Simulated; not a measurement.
# Li: response to strain

Li is deformed so: equal xx and yy strain of -3 %. What stress and forces result, by LAPW, PAW and all-electron datasets made for the crystal?

Method: DFT PBEsol, scalar-relativistic.

## (1) The system as given

Symmetry: Fm-3m, No. 225, cubic system. Conventional cell: a = 4.404 Å, b = 4.404 Å, c = 4.404 Å, α = 90.00°, β = 90.00°, γ = 90.00°. Li (site symmetry m-3m) is surrounded by 12 Li at 3.11 Å.

As a file:

```cif
data_structure
_symmetry_space_group_name_H-M 'P 1'
_symmetry_Int_Tables_number 1
_cell_length_a 3.1141
_cell_length_b 3.1141
_cell_length_c 3.1141
_cell_angle_alpha 60.000
_cell_angle_beta 60.000
_cell_angle_gamma 60.000
_cell_volume 21.35
loop_
_atom_site_label
_atom_site_type_symbol
_atom_site_fract_x
_atom_site_fract_y
_atom_site_fract_z
_atom_site_occupancy
Li1 Li 0.00000 0.00000 0.00000 1
```

## (2) The deformed structure

Space group Fm-3m before, I4/mmm after.

## (3) Full-potential LAPW

input.yaml reads:

```yaml
crystal:
  lattice:
    - [0.0, 2.13594, 2.202]
    - [2.13594, 0.0, 2.202]
    - [2.13594, 2.13594, 0.0]
  atoms:
    - { symbol: Li, position: [0.0, 0.0, 0.0] }
kpoints:
  mp_grid: { grid: [13, 13, 13] }
  band_path:
    path:
      - [0.0, 0.0, 0.0]
      - [0.0, 0.5, 0.5]
      - [0.25, 0.75, 0.5]
      - [0.0, 0.5, 0.0]
      - [0.0, 0.0, 0.0]
      - [0.5, 0.5, 0.0]
      - [0.3676125, 0.6323875, 0.0]
      - [-0.3676125, 0.3676125, 0.0]
      - [0.0, 0.0, 0.0]
    npoints: 5
scf:
  occupations: { method: fermi_dirac, width: 0.08 }
hamiltonian:
  xc: pbesol
  pseudopotentials: { kind: all_electron, lapw: { basis_error: 0.00025 } }
output:
  forces: true
  stress: true
  eigenvalues: true
```

Started as:

```
$ dft run input.yaml --threads 1 --pin off --max-ram 3072MiB --backend cpu --events-out ev --progress --plain --runs-dir out
```

Output (excerpt; [...] marks lines left out):

```text
LAPW: plane waves up to 4.871 Å⁻¹, error target 2.5e-4 eV per atom; small_component_spin mean_spin; Li in spheres of 1.510 Å, 3 of its electrons in bands, Dirac shells []
[...]
Pseudopotentials: kind: all_electron
Pseudopotential: Li, LAPW, valence charge 3, Koelling and Harmon's equation, gaussian nucleus
Functional definition: PBEsol
[...]
Crystal: 1 atoms, lattice volume = 20.092 Å³
Basis set: ecut = 90.39954020266968 eV, 51 PW (Γ), exchange–correlation at level 2
Bands: 6, of which v1, the nominal top of the filled ones, is band 2 counted from 1 (1 counted from 0)
Symmetry: 16 space group operations
Space group: I4/mmm (ITA 139), of the structure as read, at distance tolerance 2.7e-5 Å
k-points: 196 of 2197
[...]
SCF iter   1: F=—  HF=-203.005129 eV  |F-HF|=—  |Δ(HF+E_count)|=         —  Δρ=1.73e-3  dr2=6.11e-4  ethr=2.05e-5  ⟨swp⟩=4.1  Hψ=10149  notcnv=0
[...]
SCF iter   4: F=-203.003924 eV  HF=-203.003924 eV  |F-HF|=1.04e-9  |Δ(HF+E_count)|=   1.13e-7  Δρ=6.25e-7  dr2=5.58e-11  ethr=8.62e-9  ⟨swp⟩=2.0  Hψ=3269  notcnv=0
[...]
the search or the solves at the SCF's close seem to have found levels that the self-consistency loop had missed (the run counts 1). By its estimate they hold under 1e-12 electrons; where the run keeps them, the occupations were computed again with them
NSCF: frozen V_eff on 41 k-points
SCF converged after 4 iterations
Free energy (F): -203.003924 eV
[...]
E sigma→0 (E₀):  -202.997813 eV
Entropy (-TS):   -0.012221 eV (-12.221 meV/atom)
Fermi energy:    0.952072 eV
[...]
--- Forces (eV/Å), atoms counted from 1 ---
  atom   1  Li     0.00000000    -0.00000000    -0.00000000
[...]
--- Stress (GPa, compression-positive) ---
        0.100264       0.000000       0.000000
        0.000000       0.100264       0.000000
        0.000000       0.000000       0.073843
  P = ⅓ Tr σ = 0.0915 GPa (0.915 kbar)
--- Band table (eV; the first three rows and the last of 196) ---
  k-point 0: bands = ["-45.0078", "-2.6406", "15.4331", "15.4331", "15.4604", "19.1933"]
[...]
```

It took 2.3 s on 1 thread of Arm Neoverse V2, shared host; peak memory 0.2 GiB.

This run gives: pressure 0.09 GPa; no gap.

## (4) PAW on the default files

input.yaml reads:

```yaml
crystal:
  lattice:
    - [0.0, 2.13594, 2.202]
    - [2.13594, 0.0, 2.202]
    - [2.13594, 2.13594, 0.0]
  atoms:
    - { symbol: Li, position: [0.0, 0.0, 0.0] }
kpoints:
  mp_grid: { grid: [13, 13, 13] }
scf:
  occupations: { method: fermi_dirac, width: 0.08 }
hamiltonian:
  xc: pbesol
  pseudopotentials: { kind: paw }
output:
  forces: true
  stress: true
  eigenvalues: true
  efg: { contact_densities: true }
```

Started as:

```
$ dft run input.yaml --threads 1 --pin off --max-ram 3072MiB --backend cpu --events-out ev --progress --plain --runs-dir out
```

Output (excerpt; [...] marks lines left out):

```text
[...]
Pseudopotentials: kind: paw
Pseudopotential: Li, paw, valence charge 3, recommended cutoff 420 eV (normal)
[... 1 set-up line as earlier in the session ...]
[...]
Crystal: 1 atoms, lattice volume = 20.092 Å³
Basis set: ecut = 420 eV, 395 PW (Γ), exchange–correlation on 48×48×48 points (8 copies of the dense FFT grid, shifted against one another)
Bands: 6, of which v1, the nominal top of the filled ones, is band 2 counted from 1 (1 counted from 0)
[... 2 set-up lines as earlier in the session ...]
k-points: 196 of 2197
[...]
SCF iter   1: F=—  HF=-203.002943 eV  |F-HF|=—  |Δ(HF+E_count)|=         —  Δρ=1.46e-3  dr2=1.35e-4  ethr=1.77e-3  ⟨swp⟩=4.1  Hψ=8987  notcnv=0
[...]
SCF iter   6: F=-203.002376 eV  HF=-203.002376 eV  |F-HF|=5.68e-14  |Δ(HF+E_count)|=  8.53e-14  Δρ=9.98e-10  dr2=1.18e-16  ethr=1.00e-12  ⟨swp⟩=1.1  Hψ=3030  notcnv=0
[...]
SCF converged after 6 iterations
Free energy (F): -203.002376 eV
[...]
E sigma→0 (E₀):  -202.996265 eV
Entropy (-TS):   -0.012222 eV (-12.222 meV/atom)
Fermi energy:    1.067691 eV
[...]
--- Forces (eV/Å), atoms counted from 1 ---
  atom   1  Li     0.00000000    -0.00000000     0.00000000
[...]
--- Stress (GPa, compression-positive) ---
        0.101326       0.000000       0.000000
        0.000000       0.101326       0.000000
        0.000000       0.000000       0.074603
  P = ⅓ Tr σ = 0.0924 GPa (0.924 kbar)
--- PAW observables at the nuclei: V_zz in 10²¹ V/m², potentials from the cell's mean, atoms counted from 1 ---
  atom   1  Li V_zz =    -0.004914   η = 0.0000   by run symmetry: allowed
            electrostatic potential = -160.953736 V   contact ρ = 93.279691 e/Å³
--- Band table (eV; the first three rows and the last of 196) ---
  k-point 0: bands = ["-44.8732", "-2.5262", "15.5464", "15.5464", "15.5737", "19.2923"]
[...]
```

It took 1.4 s on 1 thread of Arm Neoverse V2, shared host; peak memory 0.29 GiB.

This run gives: pressure 0.09 GPa; no gap.

## (5) All-electron PAW on datasets made for the crystal

input.yaml, as its differences from that of step 4:

```diff
@@ -13,3 +13,3 @@
   xc: pbesol
-  pseudopotentials: { kind: paw }
+  pseudopotentials: { kind: all_electron, datasets: crystal }
 output:
```

Started as:

```
$ dft run input.yaml --threads 1 --pin off --max-ram 3072MiB --backend cpu --events-out ev --progress --plain --runs-dir out
```

Output (excerpt; [...] marks lines left out):

```text
[...]
[... 1 set-up line as earlier in the session ...]
Pseudopotential: Li, paw, valence charge 1, recommended cutoff 100 eV (normal), Koelling and Harmon's equation, gaussian nucleus
[... 1 set-up line as earlier in the session ...]
[...]
Crystal: 1 atoms, lattice volume = 20.092 Å³
Basis set: ecut = 100 eV, 59 PW (Γ), exchange–correlation on 24×24×20 points (8 copies of the dense FFT grid, shifted against one another)
Bands: 5, of which v1, the nominal top of the filled ones, is band 1 counted from 1 (0 counted from 0)
[... 2 set-up lines as earlier in the session ...]
k-points: 196 of 2197
[...]
SCF iter   1: F=—  HF=-202.982956 eV  |F-HF|=—  |Δ(HF+E_count)|=         —  Δρ=2.94e-3  dr2=2.16e-3  ethr=2.12e-4  ⟨swp⟩=2.9  Hψ=6277  notcnv=0
[...]
Past the cutoffs: a stress includes 0.0001 GPa for waves and charges beyond them, in addition to the slope of what the spheres take
In the spheres:  the bands' charges fall short by 2.6e-6 e at most (sound up to 1e-3)
Fermi energy:    0.952065 eV
[...]
  The terms above E_closure are by the made datasets' own strengths, without shells solved beside the bands.
--- Forces (eV/Å), atoms counted from 1 ---
  atom   1  Li    -0.00000000     0.00000000    -0.00000000
[...]
--- Stress (GPa, compression-positive) ---
        0.099562       0.000000       0.000000
        0.000000       0.099562       0.000000
        0.000000       0.000000       0.073052
  P = ⅓ Tr σ = 0.0907 GPa (0.907 kbar)
--- PAW observables at the nuclei: V_zz in 10²¹ V/m², potentials from the cell's mean, atoms counted from 1 ---
  atom   1  Li V_zz =    -0.002991   η = 0.0000   by run symmetry: allowed
            electrostatic potential = -160.728887 V   contact ρ = 93.285321 e/Å³
--- Band table (eV; the first three rows and the last of 196) ---
  k-point 0: bands = ["-2.6406", "15.4326", "15.4326"]
[...]
```

Run time: 1.7 s. Hardware: 1 thread of Arm Neoverse V2, shared host; peak memory 0.24 GiB.

In short: pressure 0.09 GPa; no gap.

## (6) Stress and forces compared

Stress (GPa, compression positive):

| method | xx | yy | zz | yz | xz | xy |
| --- | --- | --- | --- | --- | --- | --- |
| LAPW | 0.10 | 0.10 | 0.07 | 0.00 | 0.00 | 0.00 |
| PAW | 0.10 | 0.10 | 0.07 | 0.00 | 0.00 | 0.00 |
| crystal datasets | 0.10 | 0.10 | 0.07 | 0.00 | 0.00 | 0.00 |

```
          method  pressure (GPa)  Vzz Li (10²¹ V/m²)  SCF cycles, all passes
            LAPW            0.09                   –                       4
             PAW            0.09                0.00                       6
crystal datasets            0.09                0.00                       5
```

## (7) What came out

| quantity | value |
| --- | --- |
| pressure | LAPW 0.09, PAW 0.09, crystal datasets 0.09 GPa |
| largest shear or deviatoric stress (LAPW) | 0.02 GPa |

In words: The largest part of the stress beyond the pressure is 0.02 GPa in size, in the zz component. No run of the undeformed cell stands beside it, so the pressure holds what the given cell had before the change. PAW: stress within 0.01 GPa of LAPW. Crystal datasets: stress within 0.01 GPa of LAPW.
